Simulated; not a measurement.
# Si₃BCl₉: one molecule under many settings, part 2 of 2

Gaussian basis; the settings change from run to run.

## (6) RPA/def2-TZVPD

Set apart from the defaults: relativity set to none.

Input file in.yaml:

```yaml
crystal:
  periodic: [false, false, false]
  atoms:
    - {symbol: Cl, position_ang: [-3.097358, -0.859587, 0.325644]}
    - {symbol: Si, position_ang: [-1.530600, -0.824409, -0.977910]}
    - {symbol: Cl, position_ang: [-0.958897, -2.713047, -1.487404]}
    - {symbol: Cl, position_ang: [-2.136463, 0.128737, -2.667625]}
    - {symbol: B, position_ang: [0.000080, -0.001601, 0.002435]}
    - {symbol: Si, position_ang: [0.690903, -0.852851, 1.669489]}
    - {symbol: Cl, position_ang: [2.644101, -1.313191, 1.310633]}
    - {symbol: Cl, position_ang: [0.525520, 0.531924, 3.155448]}
    - {symbol: Cl, position_ang: [-0.256274, -2.545121, 2.277533]}
    - {symbol: Si, position_ang: [0.843412, 1.670040, -0.687157]}
    - {symbol: Cl, position_ang: [2.392873, 2.412999, 0.398146]}
    - {symbol: Cl, position_ang: [1.527963, 1.248621, -2.560147]}
    - {symbol: Cl, position_ang: [-0.624760, 3.082685, -0.744084]}
basis:
  gaussian: {orbitals: def2-TZVPD}
hamiltonian: {xc: {name: HF}, pseudopotentials: {relativity: none}}
correlation: {method: rpa}
```

Command:

```console
dft run in.yaml --threads 4 --pin off --events-out ev --progress --plain --max-ram 63488MiB --backend cuda --devices 0, --max-vram 37GiB
```

The log of the run:

```text
Functional definition: HF
  name "HF"
  cite "Fock, Z. Phys. 61, 126 (1930) doi:10.1007/BF01340294"
  parent pbe
  exchange = exact_x
  correlation = 0
3454 factors; integrals over basis functions are off by at most 8.1e-4 eV
mean field evaluation 1: about -136802.8877 eV, gradient 3.5e1 eV
mean field evaluation 2: about -136803.6218 eV, gradient 3.6e1 eV
mean field evaluation 4: about -136808.0146 eV, gradient 4.8e0 eV
mean field evaluation 8: about -136808.1575 eV, gradient 3.7e-1 eV
mean field evaluation 16: about -136808.1583 eV, gradient 2.5e-6 eV
mean field -136808.15828560 eV, -5027.6070850955 hartree, gradient 2.5e-6 eV, S^2 0.000000; 0 other end points of the search recorded, 0 dependent functions left out
61 core orbitals not correlated: weight in the atoms' cores, before any rotation towards them, 1.000 or more for the frozen orbitals, at most 0.000 for the correlated occupied ones
reference -136808.15828560 eV, -5027.6070850955 hartree; 39, 39 occupied and 480, 480 virtual orbitals, 3454 factors
Total energy: -136874.06315504 eV, -5030.0290443756 hartree
```

It took 7 s on 1 × H100 (card shared with other runs) with 4 threads of AMD EPYC 7R13, shared host; peak host memory 4 GiB.

## (7) RPBE/def2-mTZVP

This run has multiplicity 3, density fitting with def2-universal-jkfit.

in.yaml: that of step 6 with these lines changed.

```diff
@@ -17,4 +17,5 @@
 basis:
-  gaussian: {orbitals: def2-TZVPD}
-hamiltonian: {xc: {name: HF}, pseudopotentials: {relativity: none}}
-correlation: {method: rpa}
+  gaussian: {orbitals: def2-mTZVP, fitting: {mean_field: def2-universal-jkfit}}
+magnetization: {spin_polarized: true, initial_magnetization: 2}
+hamiltonian: {xc: {name: RPBE}}
+output: {forces: true}
```

Same command.

The log of the run, shortened:

```text
Functional definition: RPBE
  name "RPBE"
  cite "Hammer, Hansen & Nørskov, Phys. Rev. B 59, 7413 (1999) doi:10.1103/PhysRevB.59.7413"
  cite "Perdew, Burke & Ernzerhof, Phys. Rev. Lett. 77, 3865 (1996) doi:10.1103/PhysRevLett.77.3865"
[...]
1611 factors; integrals over basis functions are off by at most 8.5e-2 eV
[...]
mean field -137011.22467171 eV, -5035.0696371416 hartree, gradient 2.4e-6 eV, S^2 2.005545; 8 other end points of the search recorded, 0 dependent functions left out
[...]
reference -137011.22473068 eV, -5035.0696393088 hartree; 101, 99 occupied and 182, 184 virtual orbitals, 1611 factors
Total energy: -137011.22473068 eV, -5035.0696393088 hartree
Atom 0 at    -3.097358    -0.859587     0.325644 Å, force    -0.850860    -0.171763     0.562926 eV/Å
Atom 1 at    -1.530600    -0.824409    -0.977910 Å, force     0.926676     0.981408     0.114150 eV/Å
[...]
Atom 3 at    -2.136463     0.128737    -2.667625 Å, force    -0.379837     0.363251    -0.822590 eV/Å
Atom 4 at     0.000080    -0.001601     0.002435 Å, force    -0.803172    -0.936499     0.006676 eV/Å
Atom 5 at     0.690903    -0.852851     1.669489 Å, force     0.311311     0.960248    -0.607464 eV/Å
Atom 6 at     2.644101    -1.313191     1.310633 Å, force     0.991412    -0.355369     0.106558 eV/Å
Atom 7 at     0.525520     0.531924     3.155448 Å, force     0.025065     0.486627     0.932002 eV/Å
Atom 8 at    -0.256274    -2.545121     2.277533 Å, force    -0.459849    -0.652482     0.124058 eV/Å
Atom 9 at     0.843412     1.670040    -0.687157 Å, force    -0.140280    -0.370265     0.205737 eV/Å
Atom 10 at     2.392873     2.412999     0.398146 Å, force     0.524649     0.183535     0.436268 eV/Å
Atom 11 at     1.527963     1.248621    -2.560147 Å, force     0.251459    -0.072454    -0.728147 eV/Å
Atom 12 at    -0.624760     3.082685    -0.744084 Å, force    -0.508882     0.576354    -0.085710 eV/Å
Dipole moment:     0.101424     0.177776    -0.057330 e Å
```

Wall time 14 s (1 × H100 (card shared with other runs) with 4 threads of AMD EPYC 7R13, shared host); peak host memory 0.92 GiB.

Largest force 1.355 eV/Å, dipole 1.02 D, ⟨S²⟩ 2.006.

## (8) B97M-V/def2-mTZVP

in.yaml: that of step 7 with these lines changed.

```diff
@@ -17,5 +17,3 @@
 basis:
-  gaussian: {orbitals: def2-mTZVP, fitting: {mean_field: def2-universal-jkfit}}
-magnetization: {spin_polarized: true, initial_magnetization: 2}
-hamiltonian: {xc: {name: RPBE}}
-output: {forces: true}
+  gaussian: {orbitals: def2-mTZVP}
+hamiltonian: {xc: {name: B97M-V}}
```

Launched as before.

The log of the run, shortened:

```text
Functional definition: B97M-V
  name "B97M-V"
  cite "Mardirossian & Head-Gordon, J. Chem. Phys. 142, 074111 (2015) doi:10.1063/1.4907719"
  cite "Becke, J. Chem. Phys. 107, 8554 (1997) doi:10.1063/1.475007"
  cite "Vydrov & Van Voorhis, J. Chem. Phys. 133, 244103 (2010) doi:10.1063/1.3521275"
  # Of w^i u^j: cxij and so on, Table III.
[...]
  gx(w, u) = cx00 + cx01*u + cx02*u^2 + (cx10 + cx11*u)*w
  gss(w, u) = css00 + css02*u^2 + css10*w + (css32*w^3 + css42*w^4)*u^2
  gos(w, u) = cos00 + cos01*u + cos03*u^3 + cos10*w + cos32*w^3*u^2
[...]
      + integral(e_c_pw_mod_opposite_spin*gos(b97_w_opposite, b97_u_opposite)) + vv10(b, c)
2877 factors; their error is unknown
[...]
mean field -136993.62555562 eV, -5034.4228815545 hartree, gradient 6.6e-5 eV, S^2 0.000000; 0 other end points of the search recorded, 0 dependent functions left out
reference -136993.62563494 eV, -5034.4228844696 hartree; 100, 100 occupied and 183, 183 virtual orbitals, 2877 factors
Total energy: -136993.62563494 eV, -5034.4228844696 hartree
```

Run time: 3 s. Hardware: 1 × H100 (card shared with other runs) with 4 threads of AMD EPYC 7R13, shared host; peak host memory 1 GiB.

## (9) PBEsol/aug-cc-pVTZ

Options: multiplicity 3, restricted open-shell orbitals, relativity set to none.

in.yaml: that of step 8 with these lines changed.

```diff
@@ -17,3 +17,5 @@
 basis:
-  gaussian: {orbitals: def2-mTZVP}
-hamiltonian: {xc: {name: B97M-V}}
+  gaussian: {orbitals: aug-cc-pVTZ}
+magnetization: {spin_polarized: false, initial_magnetization: 2}
+hamiltonian: {xc: {name: PBEsol}, pseudopotentials: {relativity: none}}
+output: {forces: true}
```

Same command.

The log of the run, shortened:

```text
Functional definition: PBEsol
  name "PBEsol"
  cite "Perdew et al., Phys. Rev. Lett. 100, 136406 (2008) doi:10.1103/PhysRevLett.100.136406"
  cite "Perdew, Burke & Ernzerhof, Phys. Rev. Lett. 77, 3865 (1996) doi:10.1103/PhysRevLett.77.3865"
  parent pbesol
[...]
4333 factors; their error is unknown
[...]
mean field -136757.15398447 eV, -5025.7327116011 hartree, gradient 9.6e-6 eV, S^2 2.000000; 9 other end points of the search recorded, 0 dependent functions left out
[...]
reference -136757.15408762 eV, -5025.7327153917 hartree; 101, 99 occupied and 545, 547 virtual orbitals, 4333 factors
Total energy: -136757.15408762 eV, -5025.7327153917 hartree
Atom 0 at    -3.097358    -0.859587     0.325644 Å, force    -0.436377    -0.169806     0.282285 eV/Å
Atom 1 at    -1.530600    -0.824409    -0.977910 Å, force     0.818040     0.912645     0.055413 eV/Å
[...]
Atom 3 at    -2.136463     0.128737    -2.667625 Å, force    -0.201591     0.171293    -0.414878 eV/Å
Atom 4 at     0.000080    -0.001601     0.002435 Å, force    -0.795614    -0.947206     0.024827 eV/Å
Atom 5 at     0.690903    -0.852851     1.669489 Å, force     0.346957     0.900504    -0.506375 eV/Å
Atom 6 at     2.644101    -1.313191     1.310633 Å, force     0.527428    -0.205777     0.167062 eV/Å
Atom 7 at     0.525520     0.531924     3.155448 Å, force     0.077370     0.188633     0.545983 eV/Å
Atom 8 at    -0.256274    -2.545121     2.277533 Å, force    -0.262876    -0.241848    -0.063021 eV/Å
Atom 9 at     0.843412     1.670040    -0.687157 Å, force    -0.073211    -0.226359     0.139799 eV/Å
Atom 10 at     2.392873     2.412999     0.398146 Å, force     0.144171    -0.039500     0.211332 eV/Å
Atom 11 at     1.527963     1.248621    -2.560147 Å, force     0.044800    -0.003358    -0.280649 eV/Å
Atom 12 at    -0.624760     3.082685    -0.744084 Å, force    -0.188067     0.195759    -0.083488 eV/Å
Dipole moment:     0.097035     0.171485    -0.056616 e Å
```

Wall time 87 s (1 × H100 (card shared with other runs) with 4 threads of AMD EPYC 7R13, shared host); peak host memory 1.9 GiB.

Largest force 1.237 eV/Å, dipole 0.98 D.

## (10) The runs in one table

| level | charge | multiplicity | geometry | functions | energy (eV) | time |
| --- | --- | --- | --- | --- | --- | --- |
| RPBE/cc-pVDZ | 0 | 1 | scaled | 230 | -137009.544 | 6 s |
| wB97X-V/aug-cc-pVDZ | 0 | 1 | shaken | 347 | -136998.874 | 6 s |
| wB97M-V/cc-pVTZ | 0 | 1 | relaxed | 438 | -137025.594 | 24 s |
| wPBEh/def2-SVPD | 0 | 1 | shaken | 335 | -136941.069 | 4.6 s |
| RPA/def2-TZVPD | 0 | 1 | relaxed | 580 | -136874.063 | 7 s |
| RPBE/def2-mTZVP | 0 | 3 | relaxed | 283 | -137011.225 | 14 s |
| B97M-V/def2-mTZVP | 0 | 1 | relaxed | 283 | -136993.626 | 3 s |
| PBEsol/aug-cc-pVTZ | 0 | 3 | relaxed | 646 | -136757.154 | 87 s |

## (11) Outcome

This closing draws on all 2 parts.

| quantity | value |
| --- | --- |
| runs | 8 |
| quickest | B97M-V/def2-mTZVP, 3 s |
| slowest | PBEsol/aug-cc-pVTZ, 87 s |
| spread of total energies, same state and geometry | 151.5 eV |

Run time spans a factor of 29, from B97M-V/def2-mTZVP to PBEsol/aug-cc-pVTZ. The jobs differ in tasks and options as well as level. The totals spread over 152 eV; they can't be compared across methods or bases. At the PBE0-D4/def2-TZVP geometry and in the same state, runs without warnings or point charges leave forces up to 0.23 eV/Å (wB97M-V/cc-pVTZ), against 5.2 eV/Å where the atoms were moved.
